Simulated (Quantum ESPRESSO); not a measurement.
The system is MoRh.

```
Rh Mo
1.0
     2.79543    0.00000    0.00000
    -1.39772    2.42092    0.00000
     0.00000    0.00000    4.43737
Rh Mo
1 1
Cartesian
  0.0000 1.6139 0.0000
  0.0000 0.0000 2.2187
```

The cell comes from a database or a generator and needn't be the stable form of this composition.

- Program: Quantum ESPRESSO 7.5
- Task: phonons and electron-phonon coupling
- Functional: PBEsol
- Potentials or basis: GBRV 1.5 PBEsol
- Cutoff: 612 eV
- Density cutoff: 4898 eV
- k mesh: 8 × 8 × 5
- Occupations: methfessel-paxton, width 0.272 eV
- Spin: no spin polarisation
- Mixing beta: 0.5
- Most SCF iterations: 120
- SCF threshold: 4e-10 Ry
- q mesh: 2 × 2 × 1

The cell and the atoms were relaxed first, to 14.30 Å³/atom (a = 2.752 Å, b = 2.752 Å, c = 4.362 Å, α = 90.00°, β = 90.00°, γ = 120.00°), and the response was taken there.

```cif
data_structure
_symmetry_space_group_name_H-M 'P 1'
_symmetry_Int_Tables_number 1
_cell_length_a 2.7520
_cell_length_b 2.7520
_cell_length_c 4.3616
_cell_angle_alpha 90.000
_cell_angle_beta 90.000
_cell_angle_gamma 120.000
_cell_volume 28.61
loop_
_atom_site_label
_atom_site_type_symbol
_atom_site_fract_x
_atom_site_fract_y
_atom_site_fract_z
_atom_site_occupancy
Rh1 Rh 0.33333 0.66667 0.00000 1
Mo1 Mo 0.00000 0.00000 0.50000 1
```

Levels for the coupling come from a 24 × 24 × 15 mesh; ten broadenings of the double delta from 0.07 to 0.68 eV; Tc from the McMillan formula in the Allen-Dynes form.

How strong is the electron-phonon coupling, and what superconducting temperature follows?

Over broadenings from 0.27 to 0.54 eV, λ lies between 0.50 and 0.54 and ω_log near 245 K, which gives Tc from 3.1 to 4.0 K at μ* = 0.10 and from 1.9 to 2.6 K at μ* = 0.13.

Electron-phonon coupling by broadening of the double delta (levels on a 24 × 24 × 15 mesh):
```
broadening (eV)     λ  N(E_F) (states/eV a spin and cell)  ω_log (K)  Tc, μ* 0.10 (K)  Tc, μ* 0.13 (K)
           0.07  0.84                               0.698        231             11.9              9.7
           0.14  0.60                               0.799        239              5.5              3.9
           0.20  0.56                               0.872        242              4.4              2.9
           0.27  0.54                               0.896        244              4.0              2.6
           0.34  0.53                               0.901        245              3.7              2.4
           0.41  0.52                               0.901        245              3.4              2.2
           0.48  0.51                               0.901        246              3.2              2.0
           0.54  0.50                               0.901        246              3.1              1.9
           0.61  0.50                               0.903        246              3.0              1.8
           0.68  0.50                               0.906        246              3.0              1.8
```

Phonon frequencies at the corners of the path (cm⁻¹, interpolated; i marks imaginary ones):
```csv
point,frequencies
Γ,0 0 0 148 148 211
M,139 157 192 217 218 260
K,184 192 204 205 227 237
A,102 102 106 106 147 152
L,164 171 180 200 217 259
H,184 204 204 205 227 227
```

The same from a weighted sum over the computed q points, without interpolation:
| broadening (eV) | λ | ω_log (K) | Tc, μ* 0.10 (K) | Tc, μ* 0.13 (K) |
| --- | --- | --- | --- | --- |
| 0.07 | 0.80 | 243 | 11.5 | 9.3 |
| 0.14 | 0.56 | 253 | 4.6 | 3.1 |
| 0.20 | 0.51 | 258 | 3.4 | 2.1 |
| 0.27 | 0.49 | 261 | 3.0 | 1.8 |
| 0.34 | 0.48 | 262 | 2.7 | 1.6 |
| 0.41 | 0.47 | 262 | 2.4 | 1.4 |
| 0.48 | 0.46 | 263 | 2.3 | 1.2 |
| 0.54 | 0.45 | 263 | 2.1 | 1.2 |
| 0.61 | 0.45 | 263 | 2.1 | 1.1 |
| 0.68 | 0.45 | 263 | 2.1 | 1.1 |

The smallest broadenings aren't converged on these meshes, and μ* is assumed, not computed; spin fluctuations are left out.

Caveat: the k mesh is coarse; the mesh is thin for the phonons of a metal; λ from interpolated matrix elements is rough: modes that symmetry makes equal can differ by tens of percent; the q mesh is small, so phonon branches between its points and thermal values are rough.

Run time: the Quantum ESPRESSO run behind this (2 atoms in its input) needed 15 min on one thread of Arm Neoverse V2. The host was shared with other jobs, which can slow a run.
